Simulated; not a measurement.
# FH₅O₂SiSn: one molecule under many settings

How do the results and run time of FH₅O₂SiSn respond when the settings are drawn wide?

Computed with an electronic-structure code, Gaussian basis. Level: the settings change from run to run.

### Step 1. The molecule

The structure was relaxed beforehand with PBE0-D4 in a triple-zeta def2 set. Sn takes a core potential in def2 sets; no spin-orbit term is included.

SMILES `O[SiH](F)[O][SnH3]`, 10 atoms, charge 0, spin multiplicity 1.

Atoms are counted from 1 here; the program's logs count them from 0.

Bond lengths: O1–Si2 1.638 Å, O1–H6 0.958 Å, Si2–F3 1.597 Å, Si2–O4 1.599 Å, Si2–H7 1.473 Å, O4–Sn5 1.977 Å, Sn5–H8 1.700 Å, Sn5–H9 1.700 Å, Sn5–H10 1.701 Å. Angles: Si2–O1–H6 118.6°, O1–Si2–F3 107.7°, O1–Si2–O4 107.7°, O1–Si2–H7 112.7°, F3–Si2–O4 111.6°, F3–Si2–H7 105.9°, O4–Si2–H7 111.1°, Si2–O4–Sn5 132.2°, O4–Sn5–H8 106.2°, O4–Sn5–H9 102.8°, O4–Sn5–H10 107.2°, H8–Sn5–H9 113.1°, H8–Sn5–H10 113.4°, H9–Sn5–H10 113.1°.

Coordinates:

```xyz
10

O     0.7888    0.5920   -1.5222
Si   -0.1274   -0.7302   -1.2141
F    -1.5605   -0.4953   -1.8795
O    -0.2338   -0.8896    0.3737
Sn   -0.0209    0.4028    1.8549
H     0.7597    0.9761   -2.3991
H     0.4113   -1.9531   -1.8345
H     1.6498    0.6818    2.0047
H    -0.6802   -0.4319    3.1810
H    -0.9036    1.7963    1.4381
```

### Step 2. wB97X-V/def2-mTZVP

This run has relativity set to scalar, the search for lower states set to full.

in.yaml

```yaml
crystal:
  periodic: [false, false, false]
  atoms:
    - {symbol: O, position_ang: [0.788810, 0.591988, -1.522170]}
    - {symbol: Si, position_ang: [-0.127446, -0.730194, -1.214117]}
    - {symbol: F, position_ang: [-1.560478, -0.495336, -1.879519]}
    - {symbol: O, position_ang: [-0.233808, -0.889637, 0.373687]}
    - {symbol: Sn, position_ang: [-0.020945, 0.402778, 1.854881]}
    - {symbol: H, position_ang: [0.759737, 0.976122, -2.399108]}
    - {symbol: H, position_ang: [0.411297, -1.953059, -1.834546]}
    - {symbol: H, position_ang: [1.649772, 0.681812, 2.004726]}
    - {symbol: H, position_ang: [-0.680221, -0.431924, 3.180978]}
    - {symbol: H, position_ang: [-0.903619, 1.796349, 1.438087]}
basis:
  gaussian: {orbitals: def2-mTZVP}
hamiltonian: {xc: {name: wB97X-V}, pseudopotentials: {relativity: scalar}}
scf: {lower_state_search: full}
```

The run is started by

```console
$ dft run in.yaml --threads 4 --pin off --events-out ev --progress --plain --max-ram 10444MiB
```

The log of the run:

```text
Functional definition: wB97X-V
  name "wB97X-V"
  cite "Mardirossian & Head-Gordon, Phys. Chem. Chem. Phys. 16, 9904 (2014) doi:10.1039/C3CP54374A"
  cite "Becke, J. Chem. Phys. 107, 8554 (1997) doi:10.1063/1.475007"
  cite "Vydrov & Van Voorhis, J. Chem. Phys. 133, 244103 (2010) doi:10.1063/1.3521275"
  parameter omega = 0.3/bohr
  parameter cx = 0.167
  parameter cx1 = 0.603
  parameter cx2 = 1.194
  parameter css0 = 0.556
  parameter css1 = -0.257
  parameter cos0 = 1.219
  parameter cos1 = -1.850
  parameter b = 6.0
  parameter c = 0.01
  exchange = spin_sum(e_x_unif_sr(omega)*poly(b97_u_x, 1 - cx, cx1, cx2)) + cx*exact_x_sr(omega) + exact_x_lr(omega)
  correlation = spin_sum(e_c_pw_same_spin*poly(b97_u_same, css0, css1))
      + integral(e_c_pw_opposite_spin*poly(b97_u_opposite, cos0, cos1)) + vv10(b, c)
1281 factors; their error is unknown
399 factors; integrals over basis functions are off by at most 1.1e-5 eV
mean field evaluation 1: about -20616.0582 eV, gradient 7.2e1 eV
mean field evaluation 2: about -20613.4328 eV, gradient 8.4e1 eV
mean field evaluation 4: about -20624.1788 eV, gradient 4.0e0 eV
mean field evaluation 8: about -20624.2133 eV, gradient 1.4e-1 eV
mean field evaluation 16: about -20624.3105 eV, gradient 9.2e-5 eV
mean field -20624.31051034 eV, -757.9294315953 hartree, gradient 3.7e-5 eV, S^2 0.000000; 0 other end points of the search recorded, 0 dependent functions left out
reference -20624.31050766 eV, -757.9294314969 hartree; 33, 33 occupied and 107, 107 virtual orbitals, 1281 factors
Total energy: -20624.31050766 eV, -757.9294314969 hartree
Relativity: scalar
```

Wall time 3.7 s (4 threads of Intel Xeon 6975P-C, shared host); peak memory 0.42 GiB.

### Step 3. B3LYP/def2-TZVPP

Options: D3(BJ) with three-body dispersion.

Changes to in.yaml since step 2:

```diff
@@ -14,4 +14,4 @@
 basis:
-  gaussian: {orbitals: def2-mTZVP}
-hamiltonian: {xc: {name: wB97X-V}, pseudopotentials: {relativity: scalar}}
-scf: {lower_state_search: full}
+  gaussian: {orbitals: def2-TZVPP}
+hamiltonian: {xc: {name: B3LYP}, dispersion: d3bjatm}
+output: {forces: true}
```

Same command.

The log of the run (excerpt; [...] marks lines left out):

```text
Functional definition: B3LYP
  name "B3LYP"
  cite "Stephens, Devlin, Chabalowski & Frisch, J. Phys. Chem. 98, 11623 (1994) doi:10.1021/j100096a001"
  cite "Becke, Phys. Rev. A 38, 3098 (1988) doi:10.1103/PhysRevA.38.3098"
  cite "Lee, Yang & Parr, Phys. Rev. B 37, 785 (1988) doi:10.1103/PhysRevB.37.785"
  cite "Vosko, Wilk & Nusair, Can. J. Phys. 58, 1200 (1980) doi:10.1139/p80-159"
[...]
1476 factors; their error is unknown
[...]
mean field -20612.29699859 eV, -757.4879431814 hartree, gradient 4.6e-5 eV, S^2 0.000000; 0 other end points of the search recorded, 0 dependent functions left out
[...]
reference -20612.29730400 eV, -757.4879544050 hartree; 33, 33 occupied and 222, 222 virtual orbitals, 1476 factors
Total energy: -20612.67803997 eV, -757.5019461940 hartree
Atom 0 at     0.788810     0.591988    -1.522170 Å, force     0.074705     0.103650    -0.043662 eV/Å
Atom 1 at    -0.127446    -0.730194    -1.214117 Å, force     0.129935    -0.274026    -0.047226 eV/Å
Atom 2 at    -1.560478    -0.495336    -1.879519 Å, force    -0.192572     0.027673    -0.089757 eV/Å
Atom 3 at    -0.233808    -0.889637     0.373687 Å, force    -0.032036    -0.164924    -0.070893 eV/Å
Atom 4 at    -0.020945     0.402778     1.854881 Å, force     0.021915     0.137930     0.190794 eV/Å
Atom 5 at     0.759737     0.976122    -2.399108 Å, force     0.028659     0.045972    -0.020555 eV/Å
Atom 6 at     0.411297    -1.953059    -1.834546 Å, force    -0.036546     0.094172     0.046781 eV/Å
Atom 7 at     1.649772     0.681812     2.004726 Å, force     0.057232     0.010343     0.005408 eV/Å
Atom 8 at    -0.680221    -0.431924     3.180978 Å, force    -0.021540    -0.027938     0.046592 eV/Å
Atom 9 at    -0.903619     1.796349     1.438087 Å, force    -0.029751     0.047147    -0.017482 eV/Å
Dipole moment:     0.210503     0.307146     0.172787 e Å
```

It took 3.4 s on 4 threads of Intel Xeon 6975P-C, shared host; peak memory 0.77 GiB.

Largest force 0.307 eV/Å, dipole 1.97 D.

### Step 4. BLYP/STO-3G

Options: a point charge of 2.00 e beside it.

Changes to in.yaml since step 3:

```diff
@@ -14,4 +14,3 @@
 basis:
-  gaussian: {orbitals: def2-TZVPP}
-hamiltonian: {xc: {name: B3LYP}, dispersion: d3bjatm}
-output: {forces: true}
+  gaussian: {orbitals: STO-3G, point_charges: [{charge: 2.00, position_ang: [4.263, -0.061, 0.653]}]}
+hamiltonian: {xc: {name: BLYP}}
```

Same command.

The log of the run:

```text
Functional definition: BLYP
  name "BLYP"
  cite "Becke, Phys. Rev. A 38, 3098 (1988) doi:10.1103/PhysRevA.38.3098"
  cite "Lee, Yang & Parr, Phys. Rev. B 37, 785 (1988) doi:10.1103/PhysRevB.37.785"
  parameter beta = 0.0042
  parameter a = 0.04918
  parameter b = 0.132
  parameter c = 0.2533
  parameter d = 0.349
  exchange = b88_x(beta = beta)
  correlation = lyp_c(a = a, b = b, c = c, d = d)
748 factors; integrals over basis functions are off by at most 3.8e-5 eV
mean field evaluation 1: about -176896.9761 eV, gradient 3.7e1 eV
mean field evaluation 2: about -176891.1141 eV, gradient 6.1e1 eV
mean field evaluation 4: about -176901.5615 eV, gradient 3.8e0 eV
mean field evaluation 8: about -176901.5010 eV, gradient 9.4e-2 eV
mean field -176901.50102777 eV, -6501.0102546265 hartree, gradient 1.8e-5 eV, S^2 0.000000; 0 other end points of the search recorded, 0 dependent functions left out
reference -176901.50129976 eV, -6501.0102646219 hartree; 47, 47 occupied and 9, 9 virtual orbitals, 748 factors
Total energy: -176901.50129976 eV, -6501.0102646219 hartree
```

Wall time 0.5 s (4 threads of Intel Xeon 6975P-C, shared host).

### Step 5. wB97M-V/def2-mTZVP

Set apart from the defaults: atoms shaken by 0.08 Å.

in.yaml

```yaml
crystal:
  periodic: [false, false, false]
  atoms:
    - {symbol: O, position_ang: [0.799104, 0.574445, -1.607674]}
    - {symbol: Si, position_ang: [-0.089066, -0.639566, -1.224343]}
    - {symbol: F, position_ang: [-1.487503, -0.460378, -1.820591]}
    - {symbol: O, position_ang: [-0.329206, -0.911454, 0.343265]}
    - {symbol: Sn, position_ang: [-0.066001, 0.443686, 1.668606]}
    - {symbol: H, position_ang: [0.702254, 0.921092, -2.438851]}
    - {symbol: H, position_ang: [0.467442, -1.896339, -1.705875]}
    - {symbol: H, position_ang: [1.519896, 0.637366, 2.060217]}
    - {symbol: H, position_ang: [-0.732516, -0.342874, 3.279951]}
    - {symbol: H, position_ang: [-0.915472, 1.892650, 1.429356]}
basis:
  gaussian: {orbitals: def2-mTZVP}
hamiltonian: {xc: {name: wB97M-V}}
output: {forces: true}
```

The command is unchanged.

The log of the run (excerpt; [...] marks lines left out):

```text
Functional definition: wB97M-V
  name "wB97M-V"
  cite "Mardirossian & Head-Gordon, J. Chem. Phys. 144, 214110 (2016) doi:10.1063/1.4952647"
  cite "Becke, J. Chem. Phys. 107, 8554 (1997) doi:10.1063/1.475007"
  cite "Vydrov & Van Voorhis, J. Chem. Phys. 133, 244103 (2010) doi:10.1063/1.3521275"
  # Of w^i u^j: cxij and so on, Table III.
[...]
  gx(w, u) = 1 - cx + cx01*u + cx10*w
  gss(w, u) = css00 + css04*u^4 + css10*w + css20*w^2 + css43*w^4*u^3
  gos(w, u) = cos00 + cos10*w + (cos20 + cos21*u)*w^2 + (cos60 + cos61*u)*w^6
[...]
      + integral(e_c_pw_mod_opposite_spin*gos(b97_w_opposite, b97_u_opposite)) + vv10(b, c)
1362 factors; integrals over basis functions are off by at most 8.7e-4 eV
398 factors; integrals over basis functions are off by at most 1.1e-5 eV
[...]
Atom 0 at     0.799104     0.574445    -1.607674 Å, force     2.277078     1.490498     2.697463 eV/Å
Atom 1 at    -0.089066    -0.639566    -1.224343 Å, force     0.289616    -4.489953     1.460992 eV/Å
Atom 2 at    -1.487503    -0.460378    -1.820591 Å, force    -2.936968     0.570139    -1.676104 eV/Å
Atom 3 at    -0.329206    -0.911454     0.343265 Å, force     0.292430    -0.149668    -0.475671 eV/Å
Atom 4 at    -0.066001     0.443686     1.668606 Å, force    -1.306796     0.118992     3.907707 eV/Å
Atom 5 at     0.702254     0.921092    -2.438851 Å, force    -0.201098     1.691013    -3.324542 eV/Å
Atom 6 at     0.467442    -1.896339    -1.705875 Å, force     0.117428    -0.131173    -0.382762 eV/Å
Atom 7 at     1.519896     0.637366     2.060217 Å, force     0.988256     0.172860    -0.174115 eV/Å
Atom 8 at    -0.732516    -0.342874     3.279951 Å, force     0.498563     0.749793    -1.715023 eV/Å
Atom 9 at    -0.915472     1.892650     1.429356 Å, force    -0.018508    -0.022503    -0.317944 eV/Å
Dipole moment:     0.263818     0.436879    -0.233921 e Å
```

Wall time 5.5 s (4 threads of Intel Xeon 6975P-C, shared host); peak memory 0.54 GiB.

Largest force 4.731 eV/Å, dipole 2.70 D.

### Step 6. wB97X-V/def2-SVP

This run has multiplicity 3, high accuracy.

in.yaml

```yaml
crystal:
  periodic: [false, false, false]
  atoms:
    - {symbol: O, position_ang: [0.788810, 0.591988, -1.522170]}
    - {symbol: Si, position_ang: [-0.127446, -0.730194, -1.214117]}
    - {symbol: F, position_ang: [-1.560478, -0.495336, -1.879519]}
    - {symbol: O, position_ang: [-0.233808, -0.889637, 0.373687]}
    - {symbol: Sn, position_ang: [-0.020945, 0.402778, 1.854881]}
    - {symbol: H, position_ang: [0.759737, 0.976122, -2.399108]}
    - {symbol: H, position_ang: [0.411297, -1.953059, -1.834546]}
    - {symbol: H, position_ang: [1.649772, 0.681812, 2.004726]}
    - {symbol: H, position_ang: [-0.680221, -0.431924, 3.180978]}
    - {symbol: H, position_ang: [-0.903619, 1.796349, 1.438087]}
basis:
  gaussian: {orbitals: def2-SVP}
magnetization: {spin_polarized: true, initial_magnetization: 2}
hamiltonian: {xc: {name: wB97X-V}}
accuracy: high
```

Same command.

The log of the run (excerpt; [...] marks lines left out):

```text
Functional definition: wB97X-V
  name "wB97X-V"
  cite "Mardirossian & Head-Gordon, Phys. Chem. Chem. Phys. 16, 9904 (2014) doi:10.1039/C3CP54374A"
  cite "Becke, J. Chem. Phys. 107, 8554 (1997) doi:10.1063/1.475007"
  cite "Vydrov & Van Voorhis, J. Chem. Phys. 133, 244103 (2010) doi:10.1063/1.3521275"
[...]
      + integral(e_c_pw_opposite_spin*poly(b97_u_opposite, cos0, cos1)) + vv10(b, c)
2545 factors; integrals over basis functions are off by at most 2.2e-8 eV
452 factors; integrals over basis functions are off by at most 2.0e-9 eV
[...]
mean field -20586.24579495 eV, -756.5305791060 hartree, gradient 6.3e-8 eV, S^2 2.012156; 6 other end points of the search recorded, 0 dependent functions left out
reference -20586.24579486 eV, -756.5305791026 hartree; 34, 32 occupied and 77, 79 virtual orbitals, 2545 factors
Total energy: -20586.24579486 eV, -756.5305791026 hartree
```

Wall time 62 s (4 threads of Intel Xeon 6975P-C, shared host); peak memory 1.3 GiB.

⟨S²⟩ 2.012.

### Step 7. HSE06/def2-SVPD

Options: high accuracy.

Changes to in.yaml since step 6:

```diff
@@ -14,5 +14,4 @@
 basis:
-  gaussian: {orbitals: def2-SVP}
-magnetization: {spin_polarized: true, initial_magnetization: 2}
-hamiltonian: {xc: {name: wB97X-V}}
+  gaussian: {orbitals: def2-SVPD}
+hamiltonian: {xc: {name: HSE06}}
 accuracy: high
```

Same command.

The log of the run (excerpt; [...] marks lines left out):

```text
Functional definition: HSE06
  name "HSE06"
  cite "Heyd, Scuseria & Ernzerhof, J. Chem. Phys. 118, 8207 (2003) doi:10.1063/1.1564060"
  cite "Krukau, Vydrov, Izmaylov & Scuseria, J. Chem. Phys. 125, 224106 (2006) doi:10.1063/1.2404663"
  cite "Heyd & Scuseria, J. Chem. Phys. 120, 7274 (2004) doi:10.1063/1.1668634"
  cite "Ernzerhof & Perdew, J. Chem. Phys. 109, 3313 (1998) doi:10.1063/1.476928"
  cite "Perdew, Burke & Ernzerhof, Phys. Rev. Lett. 77, 3865 (1996) doi:10.1103/PhysRevLett.77.3865"
  parent pbe
[...]
  # The whole range is PBE's own exchange, as in plane waves. The composition of these papers is wPBEh.
[...]
3439 factors; integrals over basis functions are off by at most 3.6e-9 eV
180 factors; integrals over basis functions are off by at most 1.5e-9 eV
[...]
mean field -20587.41287855 eV, -756.5734686371 hartree, gradient 7.1e-8 eV, S^2 0.000000; 0 other end points of the search recorded, 0 dependent functions left out
reference -20587.41288374 eV, -756.5734688276 hartree; 33, 33 occupied and 132, 132 virtual orbitals, 3439 factors
Total energy: -20587.41288374 eV, -756.5734688276 hartree
```

Wall time 6 s (4 threads of Intel Xeon 6975P-C, shared host); peak memory 1 GiB.

### Step 8. r2SCAN/def2-TZVP

This run has unrestricted orbitals.

Changes to in.yaml since step 7:

```diff
@@ -14,4 +14,5 @@
 basis:
-  gaussian: {orbitals: def2-SVPD}
-hamiltonian: {xc: {name: HSE06}}
-accuracy: high
+  gaussian: {orbitals: def2-TZVP}
+magnetization: {spin_polarized: true, initial_magnetization: 0}
+hamiltonian: {xc: {name: r2SCAN}}
+output: {forces: true}
```

Same command.

The log of the run (excerpt; [...] marks lines left out):

```text
Functional definition: r2SCAN
  name "r2SCAN"
  cite "Furness, Kaplan, Ning, Perdew & Sun, J. Phys. Chem. Lett. 11, 8208 (2020) doi:10.1021/acs.jpclett.0c02405"
  cite "Furness, Kaplan, Ning, Perdew & Sun, J. Phys. Chem. Lett. 11, 9248 (2020) doi:10.1021/acs.jpclett.0c03077"
  parent r2scan
[...]
1318 factors; their error is unknown
[...]
mean field -20608.00285971 eV, -757.3301364882 hartree, gradient 1.5e-5 eV, S^2 0.000000; 0 other end points of the search recorded, 0 dependent functions left out
[...]
reference -20608.00287894 eV, -757.3301371949 hartree; 33, 33 occupied and 177, 177 virtual orbitals, 1318 factors
Total energy: -20608.00287894 eV, -757.3301371949 hartree
Atom 0 at     0.788810     0.591988    -1.522170 Å, force     0.042287    -0.010876     0.136824 eV/Å
Atom 1 at    -0.127446    -0.730194    -1.214117 Å, force     0.021101    -0.032136    -0.062956 eV/Å
Atom 2 at    -1.560478    -0.495336    -1.879519 Å, force    -0.047508    -0.000928    -0.019568 eV/Å
Atom 3 at    -0.233808    -0.889637     0.373687 Å, force    -0.016875    -0.086241     0.029885 eV/Å
Atom 4 at    -0.020945     0.402778     1.854881 Å, force     0.014690     0.064986     0.058974 eV/Å
Atom 5 at     0.759737     0.976122    -2.399108 Å, force    -0.002553     0.059397    -0.138672 eV/Å
Atom 6 at     0.411297    -1.953059    -1.834546 Å, force    -0.009939     0.014902     0.017436 eV/Å
Atom 7 at     1.649772     0.681812     2.004726 Å, force     0.003955    -0.004176    -0.004648 eV/Å
Atom 8 at    -0.680221    -0.431924     3.180978 Å, force     0.000579    -0.006428    -0.008491 eV/Å
Atom 9 at    -0.903619     1.796349     1.438087 Å, force    -0.005736     0.001500    -0.008785 eV/Å
Dipole moment:     0.202137     0.313161     0.165268 e Å
```

Run time: 4.3 s. Hardware: 4 threads of Intel Xeon 6975P-C, shared host; peak memory 0.39 GiB.

Largest force 0.151 eV/Å, dipole 1.96 D, ⟨S²⟩ 0.000.

### Step 9. HSE06/STO-3G

Set apart from the defaults: atoms shaken by 0.08 Å, D3(BJ) with three-body dispersion.

in.yaml

```yaml
crystal:
  periodic: [false, false, false]
  atoms:
    - {symbol: O, position_ang: [0.764522, 0.611431, -1.436457]}
    - {symbol: Si, position_ang: [-0.192486, -0.636107, -1.344983]}
    - {symbol: F, position_ang: [-1.478781, -0.526795, -1.959252]}
    - {symbol: O, position_ang: [-0.303029, -0.905960, 0.411418]}
    - {symbol: Sn, position_ang: [-0.042895, 0.441844, 1.813644]}
    - {symbol: H, position_ang: [0.668392, 0.971401, -2.446587]}
    - {symbol: H, position_ang: [0.414397, -1.997529, -1.870035]}
    - {symbol: H, position_ang: [1.544955, 0.713240, 2.019660]}
    - {symbol: H, position_ang: [-0.582115, -0.321326, 3.195022]}
    - {symbol: H, position_ang: [-0.981506, 1.790270, 1.407743]}
basis:
  gaussian: {orbitals: STO-3G}
hamiltonian: {xc: {name: HSE06}, dispersion: d3bjatm}
```

Same command.

The log of the run (excerpt; [...] marks lines left out):

```text
Functional definition: HSE06
  name "HSE06"
  cite "Heyd, Scuseria & Ernzerhof, J. Chem. Phys. 118, 8207 (2003) doi:10.1063/1.1564060"
  cite "Krukau, Vydrov, Izmaylov & Scuseria, J. Chem. Phys. 125, 224106 (2006) doi:10.1063/1.2404663"
  cite "Heyd & Scuseria, J. Chem. Phys. 120, 7274 (2004) doi:10.1063/1.1668634"
  cite "Ernzerhof & Perdew, J. Chem. Phys. 109, 3313 (1998) doi:10.1063/1.476928"
  cite "Perdew, Burke & Ernzerhof, Phys. Rev. Lett. 77, 3865 (1996) doi:10.1103/PhysRevLett.77.3865"
  parent pbe
[...]
  # The whole range is PBE's own exchange, as in plane waves. The composition of these papers is wPBEh.
[...]
754 factors; integrals over basis functions are off by at most 3.2e-5 eV
81 factors; integrals over basis functions are off by at most 1.9e-7 eV
[...]
mean field -176890.17481518 eV, -6500.5940239909 hartree, gradient 1.7e-5 eV, S^2 0.000000; 0 other end points of the search recorded, 0 dependent functions left out
reference -176890.17483847 eV, -6500.5940248467 hartree; 47, 47 occupied and 9, 9 virtual orbitals, 754 factors
Total energy: -176890.33256795 eV, -6500.5998212985 hartree
```

Run time: 0.6 s. Hardware: 4 threads of Intel Xeon 6975P-C, shared host.

### Step 10. The runs in one table

```
             level  charge  multiplicity               geometry  functions  energy (eV)   time
wB97X-V/def2-mTZVP       0             1                relaxed        140   -20624.311  3.7 s
  B3LYP/def2-TZVPP       0             1                relaxed        255   -20612.678  3.4 s
       BLYP/STO-3G       0             1  relaxed, point charge         56  -176901.501  0.5 s
wB97M-V/def2-mTZVP       0             1                 shaken        140   -20603.782  5.5 s
  wB97X-V/def2-SVP       0             3                relaxed        111   -20586.246   62 s
   HSE06/def2-SVPD       0             1                relaxed        165   -20587.413    6 s
  r2SCAN/def2-TZVP       0             1                relaxed        210   -20608.003  4.3 s
      HSE06/STO-3G       0             1                 shaken         56  -176890.333  0.6 s
```

### Step 11. Outcome

| quantity | value |
| --- | --- |
| runs | 8 |
| quickest | BLYP/STO-3G, 0.5 s |
| slowest | wB97X-V/def2-SVP, 62 s |
| spread of total energies, same state and geometry | 36.9 eV |
| dipole, same state and geometry | 1.96 to 1.97 D |

wB97X-V/def2-SVP took 123 times as long as BLYP/STO-3G. The jobs differ in tasks and options as well as level. The totals spread over 37 eV; they can't be compared across methods or bases. Some of these runs are scalar-relativistic and others not, which shifts the totals of all-electron atoms past neon by several eV an atom and more; core potentials, where a basis has them, take the core out of the total altogether. At the PBE0-D4/def2-TZVP geometry and in the same state, the sound runs without point charges leave forces up to 0.31 eV/Å (B3LYP/def2-TZVPP), against 4.7 eV/Å where the atoms were moved.
